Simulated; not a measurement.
**Ge: Zr on a Ge site**

What does Zr on a Ge site do to the electrons of Ge (P6_3/mmc host)? The defect is relaxed in a supercell and its densities are compared with the perfect crystal's.

Method: DFT PBE, scalar-relativistic, plane waves, PAW.

### Step 1. The system as given

It takes space group P6_3/mmc (No. 194, hexagonal). Conventional cell: a = 3.998 Å, b = 3.998 Å, c = 6.599 Å, α = 90.00°, β = 90.00°, γ = 120.00°. Ge (site symmetry 3m) has 4 Ge at 2.45 to 2.47 Å in its first shell of neighbours.

As a file:

```xyz
48
Lattice="-5.9964 3.4620 6.5994 5.9964 -3.4620 6.5994 5.9964 10.3860 -6.5994" Properties=species:S:1:pos:R:3 pbc="T T T"
Ge   -1.9988    1.1540    7.0145
Ge    3.9976   -2.3080    7.0145
Ge    1.9988    1.1540    0.4151
Ge    1.9988    1.1540    7.0145
Ge    0.0000    4.6160    0.4151
Ge    0.0000    4.6160    7.0145
Ge    3.9976    4.6160    7.0145
Ge    3.9976    4.6160    0.4151
Ge    7.9952    4.6160    0.4151
Ge    1.9988    8.0780    0.4151
Ge    5.9964    8.0780    0.4151
Ge    0.0000   11.5400    0.4151
Ge    1.9988   -1.1540    3.7148
Ge    1.9988   -1.1540   10.3142
Ge    0.0000    2.3080    3.7148
Ge    0.0000    2.3080   10.3142
Ge   -1.9988    5.7700    3.7148
Ge    3.9976    2.3080    3.7148
Ge    7.9952    2.3080    3.7148
Ge    1.9988    5.7700    3.7148
Ge    5.9964    5.7700    3.7148
Ge    0.0000    9.2320    3.7148
Ge    3.9976    9.2320    3.7148
Ge    3.9976    9.2320   -2.8846
Ge   -1.9988    1.1540    2.8846
Ge   -1.9988    1.1540    9.4840
Ge    1.9988    1.1540    9.4840
Ge    1.9988    1.1540    2.8846
Ge    5.9964    1.1540    2.8846
Ge    0.0000    4.6160    2.8846
Ge    3.9976    4.6160    2.8846
Ge   -1.9988    8.0780    2.8846
Ge    1.9988    8.0780    2.8846
Ge    7.9952    4.6160    2.8846
Ge    5.9964    8.0780   -3.7148
Ge    5.9964    8.0780    2.8846
Ge   -3.9976    2.3080    6.1843
Ge    1.9988   -1.1540    6.1843
Ge    5.9964   -1.1540    6.1843
Ge    0.0000    2.3080    6.1843
Ge    3.9976    2.3080    6.1843
Ge   -1.9988    5.7700    6.1843
Ge    1.9988    5.7700    6.1843
Ge    1.9988    5.7700   -0.4151
Ge    5.9964    5.7700   -0.4151
Ge    5.9964    5.7700    6.1843
Ge    3.9976    9.2320   -0.4151
Ge    3.9976    9.2320    6.1843
```

The runs take a perfect supercell of 48 atoms; the defect goes to fractional position (0.698, 0.365, 0.000).

### Step 2. The perfect supercell

input.yaml

```yaml
crystal:
  lattice:
    - [-5.996379, 3.462011, 6.599378]
    - [5.996379, -3.462011, 6.599378]
    - [5.996379, 10.386033, -6.599378]
  atoms:
    - { symbol: Ge, position: [0.698117, 0.364784, 0.0] }
    - { symbol: Ge, position: [0.198117, 0.864784, 0.0] }
    - { symbol: Ge, position: [0.03145, 0.198117, 0.166667] }
    - { symbol: Ge, position: [0.53145, 0.698117, 0.166667] }
    - { symbol: Ge, position: [0.364784, 0.031451, 0.333333] }
    - { symbol: Ge, position: [0.864784, 0.531451, 0.333333] }
    - { symbol: Ge, position: [0.698117, 0.864784, 0.5] }
    - { symbol: Ge, position: [0.198117, 0.364784, 0.5] }
    - { symbol: Ge, position: [0.03145, 0.698117, 0.666667] }
    - { symbol: Ge, position: [0.53145, 0.198117, 0.666667] }
    - { symbol: Ge, position: [0.364784, 0.531451, 0.833333] }
    - { symbol: Ge, position: [0.864784, 0.031451, 0.833333] }
    - { symbol: Ge, position: [0.114784, 0.448117, 0.0] }
    - { symbol: Ge, position: [0.614784, 0.948117, 0.0] }
    - { symbol: Ge, position: [0.448117, 0.28145, 0.166667] }
    - { symbol: Ge, position: [0.948117, 0.78145, 0.166667] }
    - { symbol: Ge, position: [0.781451, 0.114784, 0.333333] }
    - { symbol: Ge, position: [0.281451, 0.614784, 0.333333] }
    - { symbol: Ge, position: [0.114784, 0.948117, 0.5] }
    - { symbol: Ge, position: [0.614784, 0.448117, 0.5] }
    - { symbol: Ge, position: [0.448117, 0.78145, 0.666667] }
    - { symbol: Ge, position: [0.948117, 0.28145, 0.666667] }
    - { symbol: Ge, position: [0.781451, 0.614784, 0.833333] }
    - { symbol: Ge, position: [0.281451, 0.114784, 0.833333] }
    - { symbol: Ge, position: [0.385216, 0.051883, 0.0] }
    - { symbol: Ge, position: [0.885216, 0.551883, 0.0] }
    - { symbol: Ge, position: [0.718549, 0.885216, 0.166667] }
    - { symbol: Ge, position: [0.218549, 0.385216, 0.166667] }
    - { symbol: Ge, position: [0.051883, 0.71855, 0.333333] }
    - { symbol: Ge, position: [0.551883, 0.21855, 0.333333] }
    - { symbol: Ge, position: [0.385216, 0.551883, 0.5] }
    - { symbol: Ge, position: [0.885216, 0.051883, 0.5] }
    - { symbol: Ge, position: [0.718549, 0.385216, 0.666667] }
    - { symbol: Ge, position: [0.218549, 0.885216, 0.666667] }
    - { symbol: Ge, position: [0.051883, 0.21855, 0.833333] }
    - { symbol: Ge, position: [0.551883, 0.71855, 0.833333] }
    - { symbol: Ge, position: [0.801883, 0.135216, 0.0] }
    - { symbol: Ge, position: [0.301883, 0.635216, 0.0] }
    - { symbol: Ge, position: [0.135216, 0.968549, 0.166667] }
    - { symbol: Ge, position: [0.635216, 0.468549, 0.166667] }
    - { symbol: Ge, position: [0.46855, 0.801883, 0.333333] }
    - { symbol: Ge, position: [0.96855, 0.301883, 0.333333] }
    - { symbol: Ge, position: [0.801883, 0.635216, 0.5] }
    - { symbol: Ge, position: [0.301883, 0.135216, 0.5] }
    - { symbol: Ge, position: [0.135216, 0.468549, 0.666667] }
    - { symbol: Ge, position: [0.635216, 0.968549, 0.666667] }
    - { symbol: Ge, position: [0.46855, 0.301883, 0.833333] }
    - { symbol: Ge, position: [0.96855, 0.801883, 0.833333] }
basis:
  ecutwfc: 420
  fft_grid_basis: typed
kpoints:
  mp_grid: { grid: [2, 2, 2] }
hamiltonian:
  xc: pbe
  pseudopotentials: { kind: paw }
scf:
  occupations: { method: gaussian, width: 0.05 }
output:
  forces: true
  stress: false
  eigenvalues: true
  bader: false
  write_density: true
  volumetric_format: npy
```

Command:

```sh
$ dft run input.yaml --threads 8 --pin off --max-ram 16384MiB --backend cpu --events-out ev --progress --plain --runs-dir out
```

Output, shortened:

```text
Warning: the atoms were moved onto the symmetric positions of the space group found under crystal.symmetry.tolerance 1.0e-5 (fractional; no operation is sought that the atoms, as they stand in a round, miss by more than twice it, and no atom is moved by as much as it), and the run uses [...]
Warning: RAYON_NUM_THREADS=8 ignored (pool sized by the plan → 8); use --threads N
[...]
Pseudopotentials: kind: paw
Pseudopotential: Ge, paw, valence charge 14, recommended cutoff 420 eV (normal), Ge.paw
Functional definition: PBE
[...]
Crystal: 48 atoms, lattice volume = 1096.000 Å³
Basis set: ecut = 420 eV, 21365 PW (Γ), exchange–correlation on 128×128×192 points (8 copies of the dense FFT grid, shifted against one another)
Bands: 404, of which v1, the nominal top of the filled ones, is band 336 counted from 1 (335 counted from 0)
Symmetry: 96 space group operations
[...]
SCF iter   7: F=-206157.830219 eV  HF=-206157.830220 eV  |F-HF|=3.61e-9  |Δ(HF+E_count)|=   1.01e-7  Δρ=5.53e-7  dr2=2.12e-9  ethr=1.42e-11  ⟨swp⟩=3.0  Hψ=5325  notcnv=0
[...]
SCF converged after 7 iterations
Free energy (F): -206157.830219 eV
[...]
E sigma→0 (E₀):  -206157.829174 eV
Entropy (-TS):   -0.002092 eV (-0.044 meV/atom)
Fermi energy:    8.562844 eV
[...]
--- Forces (eV/Å), atoms counted from 1 ---
  atom   1  Ge    -0.01421914     0.00820942     0.03752601
  atom   2  Ge    -0.01421914     0.00820942     0.03752601
  atom   3  Ge    -0.01421914     0.00820942     0.03752601
  atom   4  Ge    -0.01421914     0.00820942     0.03752601
  atom   5  Ge    -0.01421914     0.00820942     0.03752601
  atom   6  Ge    -0.01421914     0.00820942     0.03752601
  atom   7  Ge    -0.01421914     0.00820942     0.03752601
  atom   8  Ge    -0.01421914     0.00820942     0.03752601
[...]
--- Band table (eV; the first three rows and the last of 5) ---
[...]
```

Wall time 17 s (8 threads of Intel Xeon Platinum 8175M at 2.50GHz (Skylake/Cascade Lake), shared host); peak memory 8.9 GiB.

### Step 3. Relaxing the defect cell

Atoms within 3.2 Å of the site are nudged at random by about 0.03 Å, and the nearest get small starting moments, so that symmetry and spin can break.

Edit input.yaml of step 2 so:

```diff
@@ -6,3 +6,3 @@
   atoms:
-    - { symbol: Ge, position: [0.698117, 0.364784, 0.0] }
+    - { symbol: Zr, position: [0.6900336305, 0.3617233608, -0.0010989033], spin: 0.5 }
     - { symbol: Ge, position: [0.198117, 0.864784, 0.0] }
@@ -31,3 +31,3 @@
     - { symbol: Ge, position: [0.385216, 0.051883, 0.0] }
-    - { symbol: Ge, position: [0.885216, 0.551883, 0.0] }
+    - { symbol: Ge, position: [0.8843359145, 0.5545017281, -0.0018470307], spin: 0.5 }
     - { symbol: Ge, position: [0.718549, 0.885216, 0.166667] }
@@ -42,6 +42,6 @@
     - { symbol: Ge, position: [0.551883, 0.71855, 0.833333] }
-    - { symbol: Ge, position: [0.801883, 0.135216, 0.0] }
+    - { symbol: Ge, position: [0.8023608508, 0.1321698682, -0.0011591938], spin: 0.5 }
     - { symbol: Ge, position: [0.301883, 0.635216, 0.0] }
     - { symbol: Ge, position: [0.135216, 0.968549, 0.166667] }
-    - { symbol: Ge, position: [0.635216, 0.468549, 0.166667] }
+    - { symbol: Ge, position: [0.6322613775, 0.4667427377, 0.1627864368], spin: 0.5 }
     - { symbol: Ge, position: [0.46855, 0.801883, 0.333333] }
@@ -52,4 +52,6 @@
     - { symbol: Ge, position: [0.635216, 0.968549, 0.666667] }
-    - { symbol: Ge, position: [0.46855, 0.301883, 0.833333] }
+    - { symbol: Ge, position: [0.4638048283, 0.2987455921, 0.8341766453], spin: 0.5 }
     - { symbol: Ge, position: [0.96855, 0.801883, 0.833333] }
+magnetization:
+  spin_polarized: true
 basis:
@@ -67,5 +69,10 @@
   stress: false
-  eigenvalues: true
+  eigenvalues: false
   bader: false
-  write_density: true
+  write_density: false
   volumetric_format: npy
+  populations: true
+relax:
+  adjacent_minimum: "off"
+  max_steps: 30
+  f_tol: 0.05
```

Command:

```sh
$ dft run input.yaml --threads 8 --pin off --max-ram 16384MiB --backend cpu --events-out ev --progress --plain --runs-dir out
```

Output:

```text
settings of this run that can trade accuracy for cost: output.eigenvalues: false. Do not mix this run's numbers with those of runs without the same settings; the input reference describes each key
Warning: RAYON_NUM_THREADS=8 ignored (pool sized by the plan → 8); use --threads N
Engine: dft, x86_64-unknown-linux-gnu
[... 1 set-up line as earlier in the session ...]
Pseudopotential: Zr, paw, valence charge 12, recommended cutoff 420 eV (normal), Zr.paw
[... 2 set-up lines as earlier in the session ...]
  parameter kappa = 0.804
  parameter beta = 0.06672455060314922
  exchange = pbe_x(kappa = kappa, mu = beta*pi^2/3)
  correlation = pbe_c(beta = beta)
Crystal: 48 atoms, lattice volume = 1096.000 Å³
Basis set: ecut = 420 eV, 21365 PW (Γ), exchange–correlation on 128×128×192 points (8 copies of the dense FFT grid, shifted against one another)
Bands: 404, of which v1, the nominal top of the filled ones, is band 335 counted from 1 (334 counted from 0)
Symmetry: 1 space group operations
Space group: P1 (ITA 1), of the structure as read, at distance tolerance 1.0e-4 Å
Magnetic group: BNS 1.1 (UNI 1), of the structure as read, at distance tolerance 1.0e-4 Å
k-points: 8
Non-local potential: Zr, projectors of the file, l = 0: 3, l = 1: 2, l = 2: 2, l = 3: 2
Non-local potential: Ge, projectors of the file, l = 0: 2, l = 1: 2, l = 2: 3, l = 3: 1
PAW form: soft (Blöchl's): semilocal exchange-correlation on the pseudo side does not see the compensation charge
PAW one-centre angular grid: Zr, 590 points (default); XC on 64 Gauss nodes
PAW one-centre angular grid: Ge, 590 points (default); XC on 64 Gauss nodes
Initial density: superposition of atomic densities (chi_scale 0.1, normalization cell, long waves kept (reshape's long-wave potential 0.22 eV rms))
Starting moments: Σ|m| = 2.5 μB on 5 of 48 sites
Initial wavefunctions: pseudopotential atomic-orbital guess
Functional: x = pbe(κ = 0.804, μ = 0.2195149727645171), c = pbe(β = 0.06672455060314922)
SCF iter   1: F=—  HF=-206039.216180 eV  |F-HF|=—  |Δ(HF+E_count)|=         —  Δρ=2.00e-2 (↑1.92e-2 ↓2.00e-2)  dr2=4.56e1  dr2_m=5.54e-2  M=0.766 μB ∫|m|=1.076 μB  β_m=0.30  ethr=3.10e-3  ⟨swp⟩=6.1  Hψ=26003  notcnv=0
Mixer restart at iter 1: flushing history
preconditioner: auto → Kerker (q_TF=auto, 2.513 Å⁻¹)  [metal: Δε(μ)=0.034 eV  Ē_g=22.036 eV  σ=0.050 eV  W_gap=0.37  n_scr=300 (ndim 8)  ℏωp=28.9 eV  f_vac=0.006  D(μ)=6.10/eV (n_scr^D=14)]
spin=Collinear: Kerker preconditioning applied to the charge; magnetization (m = ρ↑ − ρ↓) channel mixes plain (no charge-response kernel on spin).
SCF iter   2: F=—  HF=-206042.935830 eV  |F-HF|=—  |Δ(HF+E_count)|=    3.72e0  Δρ=1.59e-2 (↑1.52e-2 ↓1.59e-2)  dr2=3.30e1  dr2_m=3.13e-2  M=0.756 μB ∫|m|=1.022 μB  β_m=0.62  ethr=3.10e-3  ⟨swp⟩=2.0  Hψ=7550  notcnv=0  defer=465
SCF iter   3: F=—  HF=-206043.225524 eV  |F-HF|=—  |Δ(HF+E_count)|=   2.90e-1  Δρ=5.08e-3 (↑5.08e-3 ↓4.05e-3)  dr2=2.98e0  dr2_m=2.50e-2  M=0.128 μB ∫|m|=0.539 μB  β_m=0.68  ethr=3.10e-3  ⟨swp⟩=2.4  Hψ=11950  notcnv=0  defer=984
SCF iter   4: F=—  HF=-206044.159838 eV  |F-HF|=—  |Δ(HF+E_count)|=   9.34e-1  Δρ=3.78e-3 (↑3.78e-3 ↓2.69e-3)  dr2=1.40e0  dr2_m=8.72e-3  M=0.006 μB ∫|m|=0.301 μB  β_m=0.75  ethr=4.45e-4  ⟨swp⟩=2.3  Hψ=12931  notcnv=0  defer=990
SCF iter   5: F=—  HF=-206044.160357 eV  |F-HF|=—  |Δ(HF+E_count)|=   5.19e-4  Δρ=1.52e-3 (↑1.52e-3 ↓1.51e-3)  dr2=2.88e-1  dr2_m=6.75e-4  M=0.001 μB ∫|m|=0.089 μB  β_m=0.87  ethr=2.09e-4  ⟨swp⟩=3.0  Hψ=12030  notcnv=0  defer=990
SCF iter   6: F=—  HF=-206044.294456 eV  |F-HF|=—  |Δ(HF+E_count)|=         —  Δρ=8.47e-4 (↑8.47e-4 ↓7.61e-4)  dr2=1.27e-1  dr2_m=1.00e-4  M=-0.000 μB ∫|m|=0.019 μB  β_m=0.87  ethr=4.30e-5  ⟨swp⟩=2.0  Hψ=9886  notcnv=0  defer=993
preconditioner: auto → Resta (q_TF=auto, 2.513 Å⁻¹)  ε∞=2.7  [insulator: Δε(μ)=0.177 eV  Ē_g=22.291 eV  σ=0.050 eV  W_gap=0.99  n_scr=300 (ndim 8)  ℏωp=29.0 eV  f_vac=0.058  D(μ)=0.24/eV (n_scr^D=0)  ε∞_Penn≈2.7]
[... 111 lines left out ...]
    - { symbol: Ge, position: [0.11395459209823772, 0.9481070578959385, 0.49940366550282966] }
    - { symbol: Ge, position: [0.6142281980444447, 0.4483379712256582, 0.5001791883982712] }
    - { symbol: Ge, position: [0.4478002816438157, 0.7811222202785947, 0.6662657786794726] }
    - { symbol: Ge, position: [0.9465018377921856, 0.28077777358814204, 0.6662346617101573] }
    - { symbol: Ge, position: [0.7841224233446198, 0.6180160099101752, 0.8316074736640744] }
    - { symbol: Ge, position: [0.27478047026308416, 0.11118174999938008, 0.8299417035489165] }
    - { symbol: Ge, position: [0.38808802378968776, 0.0542760977230948, -0.00019091062914658452] }
    - { symbol: Ge, position: [0.894201667767652, 0.5606093523632301, -0.00032624847541350144] }
    - { symbol: Ge, position: [0.7198252729431319, 0.8836558774988459, 0.16851768047174123] }
    - { symbol: Ge, position: [0.21569064921919456, 0.38547393390226814, 0.1661258826829472] }
    - { symbol: Ge, position: [0.05115680156717811, 0.7188887790708489, 0.33300613467864176] }
    - { symbol: Ge, position: [0.5521928405343915, 0.21741339032677898, 0.33482221408108753] }
    - { symbol: Ge, position: [0.38443488511464696, 0.5511956103457356, 0.49977853202736217] }
    - { symbol: Ge, position: [0.8845520797785887, 0.05130468534069141, 0.4999784087522754] }
    - { symbol: Ge, position: [0.7180432568710241, 0.38581748103046826, 0.6666933056670143] }
    - { symbol: Ge, position: [0.21707806039500616, 0.8822775647845729, 0.6646437335127964] }
    - { symbol: Ge, position: [0.04934525151009361, 0.21927469972259112, 0.8336122836144807] }
    - { symbol: Ge, position: [0.5512466120976073, 0.7150403628675567, 0.8312336775523774] }
    - { symbol: Ge, position: [0.8058596312815675, 0.11901151888636557, -0.00010348113185573715] }
    - { symbol: Ge, position: [0.3060475280659511, 0.6370659386136907, -0.00011288165433843977] }
    - { symbol: Ge, position: [0.1405347606761182, 0.9708060408451962, 0.16813690632159312] }
    - { symbol: Ge, position: [0.6301835627854382, 0.4735574680667747, 0.1770916085967595] }
    - { symbol: Ge, position: [0.4668453693305121, 0.8034308779152147, 0.3355495318689108] }
    - { symbol: Ge, position: [0.9672784750603797, 0.3021752695663841, 0.3332862552575929] }
    - { symbol: Ge, position: [0.8013511003616142, 0.6366104089022703, 0.5020843364586829] }
    - { symbol: Ge, position: [0.29934570517878767, 0.13449045868024834, 0.4976457894370098] }
    - { symbol: Ge, position: [0.13129432613189648, 0.46779836641804123, 0.6642984739159574] }
    - { symbol: Ge, position: [0.6338751648872383, 0.9687955088795002, 0.6665120783213676] }
    - { symbol: Ge, position: [0.452621277470188, 0.295986503862727, 0.822592142738859] }
    - { symbol: Ge, position: [0.9724735596126757, 0.8027269329382821, 0.8315278990657207] }
--- Löwdin populations: 48 sites ---
  site symbol       q [e]    m [muB]
     0     Zr     11.2773     0.0000
     1     Ge     13.9827    -0.0000
     2     Ge     13.9728     0.0000
     3     Ge     13.9717     0.0000
     4     Ge     13.9874    -0.0000
     5     Ge     13.9724     0.0000
     6     Ge     13.9794     0.0000
     7     Ge     13.9795     0.0000
     8     Ge     13.9874    -0.0000
     9     Ge     13.9726     0.0000
    10     Ge     13.9718    -0.0000
    11     Ge     13.9729     0.0000
    12     Ge     13.9701    -0.0000
    13     Ge     13.9683    -0.0000
    14     Ge     13.9676     0.0000
    15     Ge     13.9709    -0.0000
    16     Ge     13.9799    -0.0000
    17     Ge     13.9787     0.0000
    18     Ge     13.9789     0.0000
    19     Ge     13.9789     0.0000
    20     Ge     13.9799    -0.0000
    21     Ge     13.9787     0.0000
    22     Ge     13.9709    -0.0000
    23     Ge     13.9675    -0.0000
    24     Ge     13.9892     0.0000
    25     Ge     14.1961     0.0000
    26     Ge     13.9748     0.0000
    27     Ge     13.9751     0.0000
    28     Ge     13.9750     0.0000
    29     Ge     13.9788    -0.0000
    30     Ge     13.9769     0.0000
    31     Ge     13.9769     0.0000
    32     Ge     13.9750     0.0000
    33     Ge     13.9788     0.0000
    34     Ge     13.9751     0.0000
    35     Ge     13.9748     0.0000
    36     Ge     14.1979    -0.0000
    37     Ge     13.9774     0.0000
    38     Ge     13.9719    -0.0000
    39     Ge     14.1992    -0.0000
    40     Ge     13.9747    -0.0000
    41     Ge     13.9765    -0.0000
    42     Ge     13.9731    -0.0000
    43     Ge     13.9731    -0.0000
    44     Ge     13.9747    -0.0000
    45     Ge     13.9765    -0.0000
    46     Ge     14.1992    -0.0000
    47     Ge     13.9720     0.0000
  spilling = 0.001446 (of n_electrons = 670.000000)
settings of this run that can trade accuracy for cost: output.eigenvalues: false. Do not mix this run's numbers with those of runs without the same settings; the input reference describes each key
```

It took 5.1 min on 8 threads of Intel Xeon Platinum 8175M at 2.50GHz (Skylake/Cascade Lake), shared host; peak memory 12 GiB.

| step | energy from step 1 (eV) | largest force component (eV/Å) |
| --- | --- | --- |
| 1 | 0.000 | 2.438 |
| 2 | -0.646 | 0.259 |
| 3 | -0.660 | 0.117 |
| 4 | -0.669 | 0.027 |

(Continued in part 2 of 3.)
